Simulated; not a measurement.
# SrAl2O2: one candidate of a structure search, part 3 of 3

The task: take a trial cell of SrAl2O2 to zero force and stress.

DFT PBE, scalar-relativistic, plane waves, PAW. The steps go on from the part before.

## (5) Spin check on a coarse mesh

File input.yaml:

```yaml
crystal:
  lattice:
    - [-1.7654025481, 1.7654025481, 7.0288872735]
    - [1.7654025481, -1.7654025481, 7.0288872735]
    - [1.7654025481, 1.7654025481, -7.0288872735]
  atoms:
    - { symbol: Sr, position: [0.0, 0.0, 0.0] }
    - { symbol: Al, position: [0.6903060724, 0.6903060724, 0.0] }
    - { symbol: Al, position: [0.3096939276, 0.3096939276, 0.0] }
    - { symbol: O, position: [0.75, 0.25, 0.5], spin: 1.0 }
    - { symbol: O, position: [0.25, 0.75, 0.5], spin: 1.0 }
basis:
  ecutwfc: 420
kpoints:
  mp_grid: { grid: [6, 6, 6] }
hamiltonian:
  xc: pbe
scf:
  occupations: { method: gaussian, width: 0.1 }
  lower_state_search: "off"
output:
  forces: true
  stress: true
  eigenvalues: true
  populations: true
magnetization:
  spin_polarized: true
```

Command:

```
dft run input.yaml --threads 1 --pin off --max-ram 2560MiB --backend cpu --events-out ev --progress --plain --runs-dir out
```

Log (excerpt; [...] marks lines left out):

```text
[...]
SCF converged after 15 iterations
Magnetization: -0.0000 μB (14.0000 up, 14.0000 down)
Absolute magnetization: 0.0000 μB (∫|ρ↑−ρ↓|, with the PAW one-centre terms)
Spin contamination: 0.0000 ħ² per cell (⟨S²⟩ above its minimum at these occupations)
[...]
--- Löwdin populations: 5 sites ---
  site symbol       q [e]    m [muB]
     0     Sr      8.5451    -0.0000
     1     Al      2.6417     0.0000
     2     Al      2.6417     0.0000
     3      O      6.8162     0.0000
     4      O      6.8162     0.0000
  spilling = 0.019259 (of n_electrons = 28.000000)
```

Run time: 14 s. Hardware: 1 thread of Intel Xeon at 2.70GHz, shared host; peak memory 0.41 GiB.

By site:

```
atom  Löwdin electrons
 Sr1              8.54
 Al2              2.64
 Al3              2.64
  O4              6.82
  O5              6.82
```

The Löwdin counts miss 0.54 of the 28 electrons, which the atomic orbitals do not span, so they are no charges.

The same cell is solved with trial moments on O. The largest site moment that stays is 0.00 μB and the cell's total 0.00 μB. The workflow keeps spin only above 0.25 μB on a site, so the next run goes without spin.

## (6) Final relaxation

The end of the coarse run is made exact in the group found at a tolerance of 0.06 Å and reduced to its primitive cell.

File input.yaml:

```yaml
crystal:
  lattice:
    - [-1.7654025481, 1.7654025481, 7.0288872735]
    - [1.7654025481, -1.7654025481, 7.0288872735]
    - [1.7654025481, 1.7654025481, -7.0288872735]
  atoms:
    - { symbol: Sr, position: [0.0, 0.0, 0.0] }
    - { symbol: Al, position: [0.6903060724, 0.6903060724, 0.0] }
    - { symbol: Al, position: [0.3096939276, 0.3096939276, 0.0] }
    - { symbol: O, position: [0.75, 0.25, 0.5] }
    - { symbol: O, position: [0.25, 0.75, 0.5] }
basis:
  ecutwfc: 420
kpoints:
  mp_grid: { grid: [14, 14, 14] }
hamiltonian:
  xc: pbe
scf:
  occupations: { method: gaussian, width: 0.1 }
output:
  forces: true
  stress: true
  eigenvalues: true
relax:
  adjacent_minimum: "off"
  f_tol: 0.01
  max_steps: 80
  cell: { stress_tol: 0.05 }
```

Command:

```
dft run input.yaml --threads 1 --pin off --max-ram 2560MiB --backend cpu --events-out ev --progress --plain --runs-dir out
```

Log:

```text
Warning: RAYON_NUM_THREADS=1 ignored (pool sized by the plan → 1); use --threads N
basis.fft_grid_basis auto: the FFT boxes are laid along the combinations [[1, 0, 1], [0, 1, 1], [0, 0, 1]] of the cell's own vectors, 3.531, 3.531 and 7.459 Å long. The dense box has 24×24×50 points. Along the cell's own vectors, as sized, it would have 50×50×50, 4.34 times as many. Of the 16 symmetry operations that the crystal satisfies within crystal.symmetry.tolerance (time reversal apart; of a slab, those that keep its plane) the dense box along the cell's own vectors carries 16, and the one as laid loses 12 of those. basis.fft_grid_basis: typed keeps the cell's own vectors: state it where this run's energies or levels are differenced outside the engine with another run's, or held beside a run that keeps those vectors.
Engine: dft, x86_64-unknown-linux-gnu
Pseudopotentials: kind: paw
Pseudopotential: Sr, paw, valence charge 10, recommended cutoff 420 eV (normal), Sr.paw
Pseudopotential: Al, paw, valence charge 3, recommended cutoff 420 eV (normal), Al.paw
Pseudopotential: O, paw, valence charge 6, recommended cutoff 420 eV (normal), O.paw
Functional definition: PBE
  parameter kappa = 0.804
  parameter beta = 0.06672455060314922
  exchange = pbe_x(kappa = kappa, mu = beta*pi^2/3)
  correlation = pbe_c(beta = beta)
Crystal: 5 atoms, lattice volume = 87.626 Å³
Basis set: ecut = 420 eV, 1687 PW (Γ), FFT grids on a1+a3, a2+a3, a3, exchange–correlation on 48×48×100 points (8 copies of the dense FFT grid, shifted against one another)
Bands: 19, of which v1, the nominal top of the filled ones, is band 14 counted from 1 (13 counted from 0)
Symmetry: 16 space group operations
Space group: I4/mmm (ITA 139), of the structure as read, at distance tolerance 4.4e-5 Å
k-points: 244 of 2744
Non-local potential: Sr, projectors of the file, l = 0: 3, l = 1: 2, l = 2: 2
Non-local potential: Al, projectors of the file, l = 0: 2, l = 1: 2, l = 2: 1
Non-local potential: O, projectors of the file, l = 0: 2, l = 1: 2, l = 2: 1
PAW form: soft (Blöchl's): semilocal exchange-correlation on the pseudo side does not see the compensation charge
PAW one-centre angular grid: Sr, 110 points (default); XC on 64 Gauss nodes
PAW one-centre angular grid: Al, 110 points (default); XC on 64 Gauss nodes
PAW one-centre angular grid: O, 110 points (default); XC on 64 Gauss nodes
Initial density: superposition of atomic densities (neutral atoms: chi_scale 0, normalization atom), corrected by the library's trained network
Initial wavefunctions: pseudopotential atomic-orbital guess
Functional: x = pbe(κ = 0.804, μ = 0.2195149727645171), c = pbe(β = 0.06672455060314922)
SCF iter   1: F=—  HF=-5757.864177 eV  |F-HF|=—  |Δ(HF+E_count)|=         —  Δρ=3.64e-3  dr2=2.47e-2  ethr=1.77e-3  ⟨swp⟩=7.6  Hψ=31298  notcnv=0
preconditioner: auto → Kerker (q_TF=auto, 2.256 Å⁻¹)  [metal: Δε(μ)=0.034 eV  Ē_g=11.226 eV  σ=0.100 eV  W_gap=0.19  n_scr=20 (ndim 8)  ℏωp=18.6 eV  f_vac=0.000  D(μ)=0.71/eV (n_scr^D=2)]
SCF iter   2: F=—  HF=-5757.865621 eV  |F-HF|=—  |Δ(HF+E_count)|=   1.44e-3  Δρ=2.44e-3  dr2=1.79e-2  ethr=8.81e-5  ⟨swp⟩=1.1  Hψ=6627  notcnv=0  defer=1
SCF iter   3: F=—  HF=-5757.864633 eV  |F-HF|=—  |Δ(HF+E_count)|=   9.88e-4  Δρ=8.67e-4  dr2=2.10e-3  ethr=6.39e-5  ⟨swp⟩=2.0  Hψ=4911  notcnv=0  defer=11
SCF iter   4: F=—  HF=-5757.864248 eV  |F-HF|=—  |Δ(HF+E_count)|=   3.85e-4  Δρ=4.01e-4  dr2=4.62e-4  ethr=7.50e-6  ⟨swp⟩=3.0  Hψ=7524  notcnv=0  defer=16
SCF iter   5: F=—  HF=-5757.864158 eV  |F-HF|=—  |Δ(HF+E_count)|=   9.02e-5  Δρ=3.09e-4  dr2=7.55e-5  ethr=1.65e-6  ⟨swp⟩=2.0  Hψ=6352  notcnv=0  defer=19
SCF iter   6: F=—  HF=-5757.863832 eV  |F-HF|=—  |Δ(HF+E_count)|=   3.26e-4  Δρ=1.20e-4  dr2=2.45e-5  ethr=2.70e-7  ⟨swp⟩=2.0  Hψ=7258  notcnv=0  defer=78
SCF iter   7: F=—  HF=-5757.863829 eV  |F-HF|=—  |Δ(HF+E_count)|=   3.15e-6  Δρ=1.74e-5  dr2=8.46e-7  ethr=8.74e-8  ⟨swp⟩=2.3  Hψ=6121  notcnv=0  defer=79
SCF iter   8: F=—  HF=-5757.863829 eV  |F-HF|=—  |Δ(HF+E_count)|=   8.34e-8  Δρ=7.27e-6  dr2=1.27e-7  ethr=3.02e-9  ⟨swp⟩=2.0  Hψ=5234  notcnv=0  defer=79
SCF iter   9: F=-5757.863829 eV  HF=-5757.863829 eV  |F-HF|=1.02e-9  |Δ(HF+E_count)|=   1.45e-8  Δρ=1.28e-6  dr2=1.59e-9  ethr=3.57e-10  ⟨swp⟩=9.8  Hψ=22412  notcnv=0
SCF 1 converged in 9 iterations: F = -5757.863829 eV  dr2 = 1.59e-9
relax step   1: F+E_penalty+E_count = -5757.86382906 eV  Δ(F+E_penalty+E_count) = +0.000e0 eV  max|allowed force component| = 3.586e-3 eV/Å  Δτ_max = 0.0000 Å  P = +0.143 GPa  Ω = 87.626 Å³  (9 SCF iters, dr2 threshold 1.00e-7 eV, accepted)
Crystal: 5 atoms, lattice volume = 87.904 Å³
Initial density: handed on by an earlier stage of this run
Initial wavefunctions: those handed on with the density
iter 1 solved again at ethr=1.51e-6 eV; its pass at ethr=3.10e-3 eV (dr2=4.22e-4 eV) is discarded
SCF iter   1: F=—  HF=-5757.864007 eV  |F-HF|=—  |Δ(HF+E_count)|=         —  Δρ=3.24e-4  dr2=3.88e-4  ethr=1.51e-6  ⟨swp⟩=2.1  Hψ=27783  notcnv=0
preconditioner: auto → Kerker (q_TF=auto, 2.255 Å⁻¹)  [metal: Δε(μ)=0.023 eV  Ē_g=11.323 eV  σ=0.100 eV  W_gap=0.13  n_scr=20 (ndim 8)  ℏωp=18.6 eV  f_vac=0.000  D(μ)=0.72/eV (n_scr^D=2)]
SCF iter   2: F=—  HF=-5757.863972 eV  |F-HF|=—  |Δ(HF+E_count)|=   3.59e-5  Δρ=1.87e-4  dr2=1.86e-4  ethr=1.39e-6  ⟨swp⟩=1.0  Hψ=4636  notcnv=0
SCF iter   3: F=—  HF=-5757.863608 eV  |F-HF|=—  |Δ(HF+E_count)|=   3.64e-4  Δρ=1.65e-4  dr2=6.00e-5  ethr=6.64e-7  ⟨swp⟩=2.8  Hψ=7760  notcnv=0
SCF iter   4: F=—  HF=-5757.863595 eV  |F-HF|=—  |Δ(HF+E_count)|=   1.27e-5  Δρ=5.80e-5  dr2=7.58e-6  ethr=2.14e-7  ⟨swp⟩=2.2  Hψ=5355  notcnv=0
SCF iter   5: F=—  HF=-5757.863593 eV  |F-HF|=—  |Δ(HF+E_count)|=   2.20e-6  Δρ=2.63e-5  dr2=4.81e-7  ethr=2.71e-8  ⟨swp⟩=2.8  Hψ=6318  notcnv=0
SCF iter   6: F=-5757.863593 eV  HF=-5757.863593 eV  |F-HF|=2.63e-8  |Δ(HF+E_count)|=   5.72e-8  Δρ=5.25e-6  dr2=5.64e-8  ethr=7.50e-10  ⟨swp⟩=6.2  Hψ=20769  notcnv=0
SCF 2 converged in 6 iterations: F = -5757.863593 eV  dr2 = 5.64e-8
relax step   2: F+E_penalty+E_count = -5757.86359259 eV  Δ(F+E_penalty+E_count) = +2.365e-4 eV  max|allowed force component| = 1.261e-3 eV/Å  Δτ_max = 0.0025 Å  P = +0.007 GPa  Ω = 87.904 Å³  energy of the carried Pulay correction = -4.982e-4 eV  (6 SCF iters, dr2 threshold 2.10e-7 eV, accepted)
Initial wavefunctions: pseudopotential atomic-orbital guess (no wavefunctions were taken with the density)
iter 1 solved again at ethr=1.35e-6 eV; its pass at ethr=3.10e-3 eV (dr2=3.77e-4 eV) is discarded
SCF iter   1: F=—  HF=-5757.864443 eV  |F-HF|=—  |Δ(HF+E_count)|=         —  Δρ=3.87e-5  dr2=2.21e-7  ethr=1.35e-6  ⟨swp⟩=3.0  Hψ=42025  notcnv=0
eigensolver tolerance schedule: the retry pair's looser diagonalisation over-reported the residual by 1702.73 of it (diagonalisation noise at 2.85 of the residual, at the tolerance the schedule requests for it); recorded, not acted on — ethr = c·dr2/N_el stays at c = 1.0e-1
preconditioner: auto → Kerker (q_TF=auto, 2.255 Å⁻¹)  [metal: Δε(μ)=0.005 eV  Ē_g=11.314 eV  σ=0.100 eV  W_gap=0.03  n_scr=20 (ndim 8)  ℏωp=18.6 eV  f_vac=0.000  D(μ)=0.72/eV (n_scr^D=2)]
SCF iter   2: F=—  HF=-5757.864118 eV  |F-HF|=—  |Δ(HF+E_count)|=   3.25e-4  Δρ=1.96e-5  dr2=6.26e-8  ethr=7.91e-10  ⟨swp⟩=3.6  Hψ=10607  notcnv=0
SCF iter   3: F=—  HF=-5757.864120 eV  |F-HF|=—  |Δ(HF+E_count)|=   1.93e-6  Δρ=9.70e-6  dr2=2.33e-8  ethr=2.24e-10  ⟨swp⟩=2.3  Hψ=7606  notcnv=0
SCF iter   4: F=—  HF=-5757.864120 eV  |F-HF|=—  |Δ(HF+E_count)|=   5.95e-7  Δρ=1.63e-6  dr2=5.15e-9  ethr=8.31e-11  ⟨swp⟩=2.7  Hψ=7802  notcnv=0
SCF iter   5: F=—  HF=-5757.864120 eV  |F-HF|=—  |Δ(HF+E_count)|=   7.96e-9  Δρ=4.85e-7  dr2=8.80e-10  ethr=1.84e-11  ⟨swp⟩=2.0  Hψ=4912  notcnv=0
SCF iter   6: F=-5757.864120 eV  HF=-5757.864120 eV  |F-HF|=2.46e-11  |Δ(HF+E_count)|=  3.82e-11  Δρ=1.11e-7  dr2=3.94e-11  ethr=1.00e-12  ⟨swp⟩=4.2  Hψ=20903  notcnv=0
SCF 3 converged in 6 iterations: F = -5757.864120 eV  dr2 = 3.94e-11
relax step   3: F+E_penalty+E_count = -5757.86412014 eV  Δ(F+E_penalty+E_count) = -5.276e-4 eV  max|allowed force component| = 1.161e-3 eV/Å  Δτ_max = 0.0000 Å  P = +0.018 GPa  Ω = 87.904 Å³  stress off target by 2.87e-2 GPa  SCF on the basis re-selected at this cell (its energy is not comparable with the rows above)  (6 SCF iters)
basis re-selected at this cell: Δ(F+E_penalty+E_count) = -5.276e-4 eV, ΔP = +0.011 GPa vs the last step (what re-selecting the basis moved, of the pressure what is left beyond the Pulay correction that the steps carried, after the strain that the cell walked since its last selection, with what the two solves' SCF thresholds leave and, on support functions, any second-order correction that the steps lacked; it is no measure of the basis error at this ecutwfc). This SCF's stress stands 2.87e-2 GPa from its target on what of the cell is left free (relax.cell.stress_tol is 5.00e-2 GPa) and its largest allowed force component is 1.16e-3 eV/Å (relax.f_tol is 1.00e-2 eV/Å): within both
SCF converged after 6 iterations
Free energy (F): -5757.864120 eV
Harris-Foulkes:  -5757.864120 eV  (|F-HF|=2.46e-11)
Internal energy: -5757.860530 eV  (E = F + TS)
E sigma→0 (E₀):  -5757.862325 eV
Entropy (-TS):   -0.003590 eV (-0.718 meV/atom)
Fermi energy:    7.875209 eV
--- Per-component energies (eV) ---
  E_band       = -125.059591
  E_kinetic    = 648.546032
  E_local      = -1754.776440  (includes V_loc(G=0)·N_el)
  E_nonlocal   = 316.741546
  E_hartree    = 597.226327
  E_xc         = -401.701270
  E_vxc        = -410.215312  (∫ρ·V_xc dr)
  E_paw        = -3945.824081  (= ΣΔE_a)
  E_vpaw       = -119.812875  (= ΣTr[D̂ρ^β])
  E_aug_tail   = 0.004934  (compensation charges beyond the density's cutoff)
  E_ewald      = -1218.077578
  E_smearing   = -0.003590  (= −TS)
  E_closure    = -0.000000  (closes the sum)
  Σ components = -5757.864120   (vs F -5757.864120, Δ=0.00e0)
--- Forces (eV/Å), atoms counted from 1 ---
  atom   1  Sr    -0.00000000     0.00000000    -0.00000000
  atom   2  Al     0.00000000    -0.00000000    -0.00116083
  atom   3  Al    -0.00000000     0.00000000     0.00116083
  atom   4  O      0.00000000    -0.00000000    -0.00000000
  atom   5  O      0.00000000     0.00000000     0.00000000
  max |Σ_I F_I| component: 6.07e-18 eV/Å
--- Stress (GPa, compression-positive) ---
        0.012780       0.000000       0.000000
        0.000000       0.012780      -0.000000
        0.000000       0.000000       0.028651
  P = ⅓ Tr σ = 0.0181 GPa (0.181 kbar)
--- Band table (eV; the first three rows and the last of 244) ---
  k-point 0: bands = ["-28.2868", "-13.8677", "-11.2296", "-10.3376", "-10.0198", "-10.0198", "-0.1443", "-0.1443", "-0.1365", "3.1941", "3.6356", "3.9138", "3.9138", "7.6072", "8.2546", "9.0739", "11.4240", "12.1746", "12.1746"]
  k-point 1: bands = ["-28.2817", "-13.8085", "-11.2997", "-10.3293", "-10.0511", "-10.0467", "-0.2831", "-0.0270", "0.0549", "3.1213", "3.3211", "3.9418", "3.9950", "7.5740", "8.4504", "9.1855", "11.6188", "11.8218", "12.3049"]
  k-point 2: bands = ["-28.2676", "-13.6371", "-11.4875", "-10.3062", "-10.1350", "-10.1210", "-0.5621", "0.1968", "0.6200", "2.3857", "2.9269", "4.0208", "4.4059", "7.5056", "8.9428", "9.5065", "11.0636", "11.4237", "12.0388"]
  k-point 243: bands = ["-28.2868", "-13.8706", "-11.2296", "-10.3278", "-10.0199", "-10.0199", "-0.3097", "-0.1430", "-0.1430", "3.2001", "3.9133", "3.9133", "5.1246", "5.2012", "9.0148", "9.5402", "11.2735", "11.7316", "11.7316"]
--- Relaxed structure (2 steps of the walk, 2 accepted, 1 SCFs on fresh bases) ---
  F+E_penalty+E_count = -5757.86412014 eV   max|allowed force component| = 1.161e-3 eV/Å   (the final SCF, on the basis selected at the relaxed cell)
  cell:  # Å, volume = 87.9038 Å³
    - [-1.7654471714840765, 1.7654471714840765, 7.050795171017586]
    - [1.7654471714840765, -1.7654471714840765, 7.050795171017586]
    - [1.7654471714840765, 1.7654471714840765, -7.050795171017586]
  atoms:
    - { symbol: Sr, position: [-1.850993701218881e-20, -1.8509937012188794e-20, 1.3636620345172845e-35] }
    - { symbol: Al, position: [0.6904819909905425, 0.6904819909905425, 9.470518916994505e-36] }
    - { symbol: Al, position: [0.30951800900945736, 0.30951800900945736, 3.730956880270857e-36] }
    - { symbol: O, position: [0.75, 0.25, 0.49999999999999994] }
    - { symbol: O, position: [0.25, 0.75, 0.49999999999999994] }
```

Wall time 86 s (1 thread of Intel Xeon at 2.70GHz, shared host); peak memory 0.63 GiB.

The steps of the relaxation:

| step | E - E(step 1) (eV/cell) | largest force component (eV/Å) | pressure (GPa) | volume (Å³) |
| --- | --- | --- | --- | --- |
| 1 | 0.0000 | 0.0036 | 0.14 | 87.63 |
| 2 | 0.0002 | 0.0013 | 0.01 | 87.90 |
| 3 | -0.0003 | 0.0012 | 0.02 | 87.90 |

Step 1 is the start. Step 3 repeats the geometry before it on a plane-wave basis chosen anew for that cell, so its energy need not be comparable with the rows above.

Lengths and angles in the start's conventional setting:

|  | before | after | change |
| --- | --- | --- | --- |
| a (Å) | 3.531 | 3.531 | 0.0 % |
| b (Å) | 3.531 | 3.531 | 0.0 % |
| c (Å) | 14.058 | 14.102 | +0.3 % |
| volume (Å³/atom) | 17.53 | 17.58 | +0.3 % |
| shortest distance (Å) | 1.955 | 1.955 | 0.0 % |
| space group (0.01 Å) | I4/mmm | I4/mmm | same |

Forces and stress were held to the start's 16 operations: a distortion of lower symmetry was not tested.

## (7) What came out

This closing draws on all 3 parts. Changes of volume or cell count from the first structure of part 1.

| quantity | value |
| --- | --- |
| symmetry at the end (tolerance 0.05 Å) | space group I4/mmm (No. 139) |
| conventional cell | a = 3.531 Å, b = 3.531 Å, c = 14.102 Å, α = 90.00°, β = 90.00°, γ = 90.00° |
| volume | 17.58 Å³/atom |
| energy over the elements (uncorrected; H, N, O, F and Cl as molecules) | -1.74 eV/atom |
| gap on the mesh | none (metal) |

What this shows: The space group I4/mmm (No. 139) is kept, and the volume per atom grows by 15.9 % from the first guess. It lies below the elements, which doesn't yet make it stable: competing phases were not computed in this session. No finished test with a distortion of lower symmetry is shown, so the end may be a saddle point. A spin-polarised run here lost its starting moments, which speaks against magnetism, though one start doesn't rule it out. Other magnetic orders were not searched.
